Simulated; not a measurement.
# C₅H₈BClO₃: one molecule under many settings

Aim: run C₅H₈BClO₃ under a spread of inputs, and see what each costs and gives.

Computed with an electronic-structure code, Gaussian basis. Level: the settings change from run to run.

## 1. The molecule

The structure was relaxed beforehand with PBE0-D4 in a triple-zeta def2 set.

SMILES `CC1=CC(C)=[O+][B-](O)(Cl)O1`, 18 atoms, charge 0, spin multiplicity 1.

Atoms are counted from 1 here; the program's logs count them from 0.

Bond lengths: C1–C2 1.484 Å, C1–H11 1.088 Å, C1–H12 1.092 Å, C1–H13 1.094 Å, C2–C3 1.388 Å, C2–O10 1.281 Å, C3–C4 1.388 Å, C3–H14 1.079 Å, C4–C5 1.484 Å, C4–O6 1.281 Å, C5–H15 1.094 Å, C5–H16 1.088 Å, C5–H17 1.092 Å, O6–B7 1.520 Å, B7–O8 1.386 Å, B7–Cl9 1.846 Å, B7–O10 1.520 Å, O8–H18 0.959 Å. Angles: C2–C1–H11 112.1°, C2–C1–H12 109.6°, C2–C1–H13 108.4°, H11–C1–H12 110.1°, H11–C1–H13 109.4°, H12–C1–H13 107.0°, C1–C2–C3 122.8°, C1–C2–O10 115.5°, C3–C2–O10 121.7°, C2–C3–C4 118.1°, C2–C3–H14 120.7°, C4–C3–H14 120.7°, C3–C4–C5 122.8°, C3–C4–O6 121.7°, C5–C4–O6 115.5°, C4–C5–H15 108.4°, C4–C5–H16 112.1°, C4–C5–H17 109.6° and more.

## 2. revPBE/6-31++G**

This run has D3(BJ) dispersion, the search for lower states set to light.

The input, in.yaml:

```yaml
crystal:
  periodic: [false, false, false]
  atoms:
    - {symbol: C, position_ang: [1.492029, -2.091458, -0.763895]}
    - {symbol: C, position_ang: [0.790259, -0.898161, -0.230160]}
    - {symbol: C, position_ang: [-0.267452, -0.290336, -0.892350]}
    - {symbol: C, position_ang: [-0.989001, 0.684449, -0.217211]}
    - {symbol: C, position_ang: [-2.260461, 1.245877, -0.736378]}
    - {symbol: O, position_ang: [-0.609289, 1.137747, 0.918882]}
    - {symbol: B, position_ang: [0.799694, 0.890382, 1.431571]}
    - {symbol: O, position_ang: [0.865314, 0.952831, 2.814167]}
    - {symbol: Cl, position_ang: [1.901898, 2.136017, 0.630801]}
    - {symbol: O, position_ang: [1.205416, -0.476428, 0.905682]}
    - {symbol: H, position_ang: [1.012090, -2.483637, -1.658247]}
    - {symbol: H, position_ang: [1.538427, -2.863872, 0.006454]}
    - {symbol: H, position_ang: [2.522960, -1.809975, -0.997419]}
    - {symbol: H, position_ang: [-0.604893, -0.661895, -1.847316]}
    - {symbol: H, position_ang: [-2.103916, 2.304759, -0.961597]}
    - {symbol: H, position_ang: [-2.600333, 0.731075, -1.632716]}
    - {symbol: H, position_ang: [-3.027086, 1.194173, 0.039375]}
    - {symbol: H, position_ang: [0.296843, 0.309951, 3.241956]}
basis:
  gaussian: {orbitals: "6-31++G**"}
hamiltonian: {xc: {name: revPBE}, dispersion: d3bj}
scf: {lower_state_search: light}
output: {forces: true}
```

Run with:

```console
dft run in.yaml --threads 4 --pin off --events-out ev --progress --plain --max-ram 66560MiB --backend cpu
```

The log of the run, shortened:

```text
Functional definition: revPBE
  name "revPBE"
  cite "Zhang & Yang, Phys. Rev. Lett. 80, 890 (1998) doi:10.1103/PhysRevLett.80.890"
  cite "Perdew, Burke & Ernzerhof, Phys. Rev. Lett. 77, 3865 (1996) doi:10.1103/PhysRevLett.77.3865"
[...]
2331 factors; their error is unknown
[...]
mean field -24653.84617133 eV, -906.0121358193 hartree, gradient 1.0e-5 eV, S^2 0.000000; 0 other end points of the search recorded, 0 dependent functions left out
[...]
reference -24653.84629907 eV, -906.0121405138 hartree; 42, 42 occupied and 200, 200 virtual orbitals, 2331 factors
Total energy: -24655.07207914 eV, -906.0571871005 hartree
Atom 0 at     1.492029    -2.091458    -0.763895 Å, force     0.113330    -0.183595    -0.074965 eV/Å
Atom 1 at     0.790259    -0.898161    -0.230160 Å, force    -0.079928    -0.514406    -0.800131 eV/Å
Atom 2 at    -0.267452    -0.290336    -0.892350 Å, force    -0.092180    -0.100022    -0.509395 eV/Å
Atom 3 at    -0.989001     0.684449    -0.217211 Å, force    -0.508544    -0.133335    -0.796518 eV/Å
Atom 4 at    -2.260461     1.245877    -0.736378 Å, force    -0.195139     0.090585    -0.072342 eV/Å
Atom 5 at    -0.609289     1.137747     0.918882 Å, force    -0.068170     0.682722     1.209807 eV/Å
Atom 6 at     0.799694     0.890382     1.431571 Å, force     0.092215     0.104305    -0.108208 eV/Å
Atom 7 at     0.865314     0.952831     2.814167 Å, force     0.439564     0.490369     0.481111 eV/Å
Atom 8 at     1.901898     2.136017     0.630801 Å, force     0.266192     0.300749    -0.171863 eV/Å
Atom 9 at     1.205416    -0.476428     0.905682 Å, force     0.695763     0.003252     1.204419 eV/Å
Atom 10 at     1.012090    -2.483637    -1.658247 Å, force    -0.134999    -0.147748    -0.287083 eV/Å
Atom 11 at     1.538427    -2.863872     0.006454 Å, force     0.032133    -0.274005     0.218745 eV/Å
Atom 12 at     2.522960    -1.809975    -0.997419 Å, force     0.330358     0.050458    -0.090006 eV/Å
Atom 13 at    -0.604893    -0.661895    -1.847316 Å, force    -0.108644    -0.119516    -0.321604 eV/Å
Atom 14 at    -2.103916     2.304759    -0.961597 Å, force     0.010773     0.336137    -0.087493 eV/Å
Atom 15 at    -2.600333     0.731075    -1.632716 Å, force    -0.133319    -0.149201    -0.288134 eV/Å
Atom 16 at    -3.027086     1.194173     0.039375 Å, force    -0.274932    -0.002166     0.221513 eV/Å
Atom 17 at     0.296843     0.309951     3.241956 Å, force    -0.384473    -0.434583     0.272149 eV/Å
Dipole moment:    -0.856070    -0.956429    -0.750108 e Å
```

Wall time 4.6 s (4 threads of AMD EPYC 7R13, shared host).

Largest force 1.391 eV/Å, dipole 7.14 D.

## 3. B97M-V/6-31G

This run has multiplicity 3, finite nuclei, high accuracy.

in.yaml: that of step 2 with these lines changed.

```diff
@@ -22,5 +22,6 @@
 basis:
-  gaussian: {orbitals: "6-31++G**"}
-hamiltonian: {xc: {name: revPBE}, dispersion: d3bj}
-scf: {lower_state_search: light}
+  gaussian: {orbitals: 6-31G, nuclear_model: gaussian}
+magnetization: {spin_polarized: true, initial_magnetization: 2}
+hamiltonian: {xc: {name: B97M-V}}
+accuracy: high
 output: {forces: true}
```

Launched as before.

The log of the run, shortened:

```text
Functional definition: B97M-V
  name "B97M-V"
  cite "Mardirossian & Head-Gordon, J. Chem. Phys. 142, 074111 (2015) doi:10.1063/1.4907719"
  cite "Becke, J. Chem. Phys. 107, 8554 (1997) doi:10.1063/1.475007"
  cite "Vydrov & Van Voorhis, J. Chem. Phys. 133, 244103 (2010) doi:10.1063/1.3521275"
  # Of w^i u^j: cxij and so on, Table III.
[...]
  gx(w, u) = cx00 + cx01*u + cx02*u^2 + (cx10 + cx11*u)*w
  gss(w, u) = css00 + css02*u^2 + css10*w + (css32*w^3 + css42*w^4)*u^2
  gos(w, u) = cos00 + cos01*u + cos03*u^3 + cos10*w + cos32*w^3*u^2
[...]
      + integral(e_c_pw_mod_opposite_spin*gos(b97_w_opposite, b97_u_opposite)) + vv10(b, c)
2872 factors; integrals over basis functions are off by at most 6.3e-9 eV
[...]
mean field -24647.13903072 eV, -905.7656529481 hartree, gradient 2.0e-8 eV, S^2 2.004419; 8 other end points of the search recorded, 0 dependent functions left out
[...]
Atom 8 at     1.901898     2.136017     0.630801 Å, force     0.447381     0.506273    -0.388445 eV/Å
Atom 9 at     1.205416    -0.476428     0.905682 Å, force     0.991865     1.281250     2.925692 eV/Å
Atom 10 at     1.012090    -2.483637    -1.658247 Å, force     0.038983    -0.061337    -0.010917 eV/Å
Atom 11 at     1.538427    -2.863872     0.006454 Å, force     0.034653    -0.136679    -0.062131 eV/Å
Atom 12 at     2.522960    -1.809975    -0.997419 Å, force     0.153039    -0.218283    -0.117411 eV/Å
Atom 13 at    -0.604893    -0.661895    -1.847316 Å, force     0.086396     0.097497    -0.042865 eV/Å
Atom 14 at    -2.103916     2.304759    -0.961597 Å, force    -0.234820     0.128192    -0.114743 eV/Å
Atom 15 at    -2.600333     0.731075    -1.632716 Å, force    -0.065735     0.031450    -0.010922 eV/Å
Atom 16 at    -3.027086     1.194173     0.039375 Å, force    -0.141645     0.019383    -0.060170 eV/Å
Atom 17 at     0.296843     0.309951     3.241956 Å, force    -0.277032    -0.316029     0.542784 eV/Å
Dipole moment:    -0.897242    -1.002072    -0.824730 e Å
```

It took 69 s on 4 threads of AMD EPYC 7R13, shared host; peak memory 1.6 GiB.

Largest force 4.488 eV/Å, dipole 7.58 D, ⟨S²⟩ 2.004.

## 4. B3LYP5/aug-pcseg-2

This run has a point charge of 1.00 e beside it, high accuracy.

in.yaml: that of step 3 with these lines changed.

```diff
@@ -22,5 +22,4 @@
 basis:
-  gaussian: {orbitals: 6-31G, nuclear_model: gaussian}
-magnetization: {spin_polarized: true, initial_magnetization: 2}
-hamiltonian: {xc: {name: B97M-V}}
+  gaussian: {orbitals: aug-pcseg-2, point_charges: [{charge: 1.00, position_ang: [7.318, -0.136, -0.890]}]}
+hamiltonian: {xc: {name: B3LYP5}}
 accuracy: high
```

Run with:

```console
dft run in.yaml --threads 4 --pin off --events-out ev --progress --plain --max-ram 66560MiB --backend cuda --devices 0, --max-vram 37GiB
```

The log of the run, shortened:

```text
Functional definition: B3LYP5
  name "B3LYP5"
  cite "Stephens, Devlin, Chabalowski & Frisch, J. Phys. Chem. 98, 11623 (1994) doi:10.1021/j100096a001"
  cite "Becke, Phys. Rev. A 38, 3098 (1988) doi:10.1103/PhysRevA.38.3098"
  cite "Lee, Yang & Parr, Phys. Rev. B 37, 785 (1988) doi:10.1103/PhysRevB.37.785"
  cite "Vosko, Wilk & Nusair, Can. J. Phys. 58, 1200 (1980) doi:10.1139/p80-159"
[...]
9574 factors; integrals over basis functions are off by at most 4.7e-9 eV
[...]
mean field -24657.58768710 eV, -906.1496339876 hartree, gradient 6.7e-8 eV, S^2 0.000000; 0 other end points of the search recorded, 0 dependent functions left out
[...]
reference -24657.58774968 eV, -906.1496362874 hartree; 42, 42 occupied and 606, 606 virtual orbitals, 9574 factors
Total energy: -24657.58774968 eV, -906.1496362874 hartree
[...]
Atom 8 at     1.901898     2.136017     0.630801 Å, force     0.426644     0.344205    -0.195539 eV/Å
Atom 9 at     1.205416    -0.476428     0.905682 Å, force     0.279002     0.055064     0.343058 eV/Å
Atom 10 at     1.012090    -2.483637    -1.658247 Å, force     0.055456    -0.007204     0.049371 eV/Å
Atom 11 at     1.538427    -2.863872     0.006454 Å, force    -0.014534     0.003056    -0.056952 eV/Å
Atom 12 at     2.522960    -1.809975    -0.997419 Å, force    -0.029750    -0.043199    -0.027481 eV/Å
Atom 13 at    -0.604893    -0.661895    -1.847316 Å, force     0.008522     0.022544     0.067198 eV/Å
Atom 14 at    -2.103916     2.304759    -0.961597 Å, force    -0.036485    -0.035002     0.004048 eV/Å
Atom 15 at    -2.600333     0.731075    -1.632716 Å, force    -0.007558     0.044402     0.049598 eV/Å
Atom 16 at    -3.027086     1.194173     0.039375 Å, force     0.017181     0.014968    -0.049028 eV/Å
Atom 17 at     0.296843     0.309951     3.241956 Å, force    -0.033439     0.012883     0.112006 eV/Å
Dipole moment:    -1.157554    -0.921773    -0.750059 e Å
```

Wall time 22 s (1 × H100 (card shared with other runs) with 4 threads of AMD EPYC 7R13, shared host); peak host memory 2.7 GiB.

Largest force 0.582 eV/Å, dipole 7.97 D.

## 5. PBE0-DH/aug-cc-pVTZ

Options: atoms shaken by 0.03 Å, a grid of angular degree 11.

The input, in.yaml:

```yaml
crystal:
  periodic: [false, false, false]
  atoms:
    - {symbol: C, position_ang: [1.532025, -2.048792, -0.765289]}
    - {symbol: C, position_ang: [0.764906, -0.828788, -0.272584]}
    - {symbol: C, position_ang: [-0.233785, -0.287852, -0.868050]}
    - {symbol: C, position_ang: [-0.984640, 0.695736, -0.251881]}
    - {symbol: C, position_ang: [-2.257983, 1.224339, -0.727030]}
    - {symbol: O, position_ang: [-0.604836, 1.110489, 0.869490]}
    - {symbol: B, position_ang: [0.747972, 0.906942, 1.401440]}
    - {symbol: O, position_ang: [0.818580, 0.953787, 2.812753]}
    - {symbol: Cl, position_ang: [1.899962, 2.130450, 0.658359]}
    - {symbol: O, position_ang: [1.166078, -0.495504, 0.969084]}
    - {symbol: H, position_ang: [0.936233, -2.536312, -1.613585]}
    - {symbol: H, position_ang: [1.588527, -2.794543, 0.001295]}
    - {symbol: H, position_ang: [2.534682, -1.801626, -1.045639]}
    - {symbol: H, position_ang: [-0.646737, -0.634405, -1.890627]}
    - {symbol: H, position_ang: [-2.107318, 2.287543, -0.991321]}
    - {symbol: H, position_ang: [-2.626800, 0.715491, -1.656461]}
    - {symbol: H, position_ang: [-2.999014, 1.261932, 0.047412]}
    - {symbol: H, position_ang: [0.275263, 0.351651, 3.271768]}
basis:
  gaussian: {orbitals: aug-cc-pVTZ, final_grid: {core_spheres: 5, valence_spheres: 4, degree: 11}}
hamiltonian: {xc: {name: PBE0-DH}}
output: {forces: true}
```

Same command.

The log of the run, shortened:

```text
Functional definition: PBE0-DH
  name "PBE0-DH"
  cite "Brémond & Adamo, J. Chem. Phys. 135, 024106 (2011) doi:10.1063/1.3604569"
  cite "Perdew, Burke & Ernzerhof, Phys. Rev. Lett. 77, 3865 (1996) doi:10.1103/PhysRevLett.77.3865"
[...]
3741 factors; integrals over basis functions are off by at most 8.7e-4 eV
[...]
mean field -24638.48296894 eV, -905.4475485450 hartree, gradient 4.4e-6 eV, S^2 0.000000; 0 other end points of the search recorded, 0 dependent functions left out
14 core orbitals not correlated: weight in the atoms' cores, before any rotation towards them, 1.000 or more for the frozen orbitals, at most 0.000 for the correlated occupied ones
reference -24638.48299577 eV, -905.4475495311 hartree; 28, 28 occupied and 606, 606 virtual orbitals, 3741 factors
second order -61.30502949 eV of doubles, -0.00000000 eV of singles
[...]
Atom 8 at     1.899962     2.130450     0.658359 Å, force    -0.102123     0.092836    -0.151190 eV/Å
Atom 9 at     1.166078    -0.495504     0.969084 Å, force    -1.018398     0.594759    -2.628331 eV/Å
Atom 10 at     0.936233    -2.536312    -1.613585 Å, force     1.232534     0.785881     0.948099 eV/Å
Atom 11 at     1.588527    -2.794543     0.001295 Å, force     0.020926    -0.157171     0.698108 eV/Å
Atom 12 at     2.534682    -1.801626    -1.045639 Å, force     0.471159     0.277092    -0.310946 eV/Å
Atom 13 at    -0.646737    -0.634405    -1.890627 Å, force     1.157538     0.396576     1.963912 eV/Å
Atom 14 at    -2.107318     2.287543    -0.991321 Å, force     0.070806    -0.367544     0.059783 eV/Å
Atom 15 at    -2.626800     0.715491    -1.656461 Å, force     0.269795     0.404040     1.120658 eV/Å
Atom 16 at    -2.999014     1.261932     0.047412 Å, force    -0.260229    -0.309533     0.419573 eV/Å
Atom 17 at     0.275263     0.351651     3.271768 Å, force    -0.748834    -0.859677     0.357090 eV/Å
Dipole moment:    -1.061217    -0.811689    -0.894988 e Å
```

It took 14 s on 1 × H100 (card shared with other runs) with 4 threads of AMD EPYC 7R13, shared host; peak host memory 7.3 GiB.

Largest force 8.212 eV/Å, dipole 7.72 D.

## 6. PBE0/ANO-RCC-VTZP

This run has multiplicity 3, atoms shaken by 0.03 Å, D4 dispersion.

The input, in.yaml:

```yaml
crystal:
  periodic: [false, false, false]
  atoms:
    - {symbol: C, position_ang: [1.477896, -2.055355, -0.723473]}
    - {symbol: C, position_ang: [0.799480, -0.865091, -0.243472]}
    - {symbol: C, position_ang: [-0.286243, -0.275524, -0.850299]}
    - {symbol: C, position_ang: [-0.941818, 0.720163, -0.238256]}
    - {symbol: C, position_ang: [-2.266064, 1.203405, -0.780069]}
    - {symbol: O, position_ang: [-0.644672, 1.138176, 0.914702]}
    - {symbol: B, position_ang: [0.803163, 0.856034, 1.424182]}
    - {symbol: O, position_ang: [0.877339, 0.989067, 2.821277]}
    - {symbol: Cl, position_ang: [1.903475, 2.112542, 0.638508]}
    - {symbol: O, position_ang: [1.217212, -0.466053, 0.864113]}
    - {symbol: H, position_ang: [1.039818, -2.499396, -1.712158]}
    - {symbol: H, position_ang: [1.557685, -2.886851, -0.002136]}
    - {symbol: H, position_ang: [2.472057, -1.748731, -0.967462]}
    - {symbol: H, position_ang: [-0.604387, -0.676195, -1.826169]}
    - {symbol: H, position_ang: [-2.140543, 2.317825, -0.931309]}
    - {symbol: H, position_ang: [-2.602766, 0.750950, -1.646721]}
    - {symbol: H, position_ang: [-3.062918, 1.252029, 0.031267]}
    - {symbol: H, position_ang: [0.262213, 0.246864, 3.247408]}
basis:
  gaussian: {orbitals: ANO-RCC-VTZP}
magnetization: {spin_polarized: true, initial_magnetization: 2}
hamiltonian: {xc: {name: PBE0}, dispersion: d4}
```

Same command.

The log of the run:

```text
Functional definition: PBE0
  name "PBE0"
  cite "Adamo & Barone, J. Chem. Phys. 110, 6158 (1999) doi:10.1063/1.478522"
  cite "Perdew, Burke & Ernzerhof, Phys. Rev. Lett. 77, 3865 (1996) doi:10.1103/PhysRevLett.77.3865"
  parent pbe
  parameter a = 0.25
  parameter kappa = 0.804
  parameter beta = 0.06672455060314922
  exchange = (1 - a)*pbe_x(kappa = kappa, mu = beta*pi^2/3) + a*exact_x
  correlation = pbe_c(beta = beta)
2845 factors; their error is unknown
mean field evaluation 1: about -24668.6353 eV, gradient 6.6e1 eV
mean field evaluation 2: about -24630.4461 eV, gradient 1.1e2 eV
mean field evaluation 4: about -24686.4015 eV, gradient 2.1e1 eV
mean field evaluation 8: about -24688.8331 eV, gradient 8.9e-1 eV
mean field evaluation 16: about -24688.8686 eV, gradient 6.3e-3 eV
mean field -24688.86857577 eV, -907.2991854435 hartree, gradient 3.3e-5 eV, S^2 2.007033; 2 other end points of the search recorded, 0 dependent functions left out
reference -24688.86863668 eV, -907.2991876819 hartree; 43, 41 occupied and 373, 375 virtual orbitals, 2845 factors
Total energy: -24689.32035361 eV, -907.3157879727 hartree
Relativity: scalar
```

It took 8 s on 1 × H100 (card shared with other runs) with 4 threads of AMD EPYC 7R13, shared host; peak host memory 1.2 GiB.

⟨S²⟩ 2.007.

## 7. CCSD(T)/STO-3G

Options: atoms shaken by 0.03 Å, correlated electrons set to outside_noble_gas.

The input, in.yaml:

```yaml
crystal:
  periodic: [false, false, false]
  atoms:
    - {symbol: C, position_ang: [1.441569, -2.069486, -0.805981]}
    - {symbol: C, position_ang: [0.794944, -0.887815, -0.276791]}
    - {symbol: C, position_ang: [-0.279473, -0.263685, -0.936484]}
    - {symbol: C, position_ang: [-1.026728, 0.712426, -0.250881]}
    - {symbol: C, position_ang: [-2.244895, 1.289550, -0.764102]}
    - {symbol: O, position_ang: [-0.616484, 1.139705, 0.885590]}
    - {symbol: B, position_ang: [0.809797, 0.873259, 1.409245]}
    - {symbol: O, position_ang: [0.839297, 0.953902, 2.823933]}
    - {symbol: Cl, position_ang: [1.902881, 2.128579, 0.643813]}
    - {symbol: O, position_ang: [1.112504, -0.469161, 0.880744]}
    - {symbol: H, position_ang: [1.009301, -2.460884, -1.625289]}
    - {symbol: H, position_ang: [1.589716, -2.901641, 0.000256]}
    - {symbol: H, position_ang: [2.521184, -1.779538, -0.965559]}
    - {symbol: H, position_ang: [-0.570132, -0.657384, -1.836837]}
    - {symbol: H, position_ang: [-2.086502, 2.310814, -0.937854]}
    - {symbol: H, position_ang: [-2.602255, 0.706721, -1.654291]}
    - {symbol: H, position_ang: [-3.016562, 1.160872, 0.065750]}
    - {symbol: H, position_ang: [0.278863, 0.323807, 3.209002]}
basis:
  gaussian: {orbitals: STO-3G}
hamiltonian: {xc: {name: HF}}
correlation: {method: ccsd_t, electrons: outside_noble_gas}
```

Run with:

```console
dft run in.yaml --threads 4 --pin off --events-out ev --progress --plain --max-ram 66560MiB --backend cpu
```

The log of the run, shortened:

```text
Functional definition: HF
  name "HF"
  cite "Fock, Z. Phys. 61, 126 (1930) doi:10.1007/BF01340294"
  parent pbe
[...]
867 factors; integrals over basis functions are off by at most 5.0e-5 eV
[...]
mean field -24280.49738285 eV, -892.2918209075 hartree, gradient 1.5e-6 eV, S^2 0.000000; 0 other end points of the search recorded, 0 dependent functions left out
14 core orbitals not correlated: weight in the atoms' cores, before any rotation towards them, 1.000 or more for the frozen orbitals, at most 0.000 for the correlated occupied ones
reference -24280.49738285 eV, -892.2918209075 hartree; 28, 28 occupied and 20, 20 virtual orbitals, 867 factors
second order -11.86390712 eV of doubles, -0.00000000 eV of singles
cycle   1  -13.16278718 eV  change    -1.3e0 eV  update   1.5e-1
[...]
cycle  11  -14.24182165 eV  change    2.4e-5 eV  update   4.0e-5
perturbative correction -0.49551702 eV, -0.0182099148 hartree
Total energy: -24295.23472152 eV, -892.8334081144 hartree
```

Run time: 1.4 s. Hardware: 4 threads of AMD EPYC 7R13, shared host.

T1 0.018.

(Continued in part 2 of 2.)
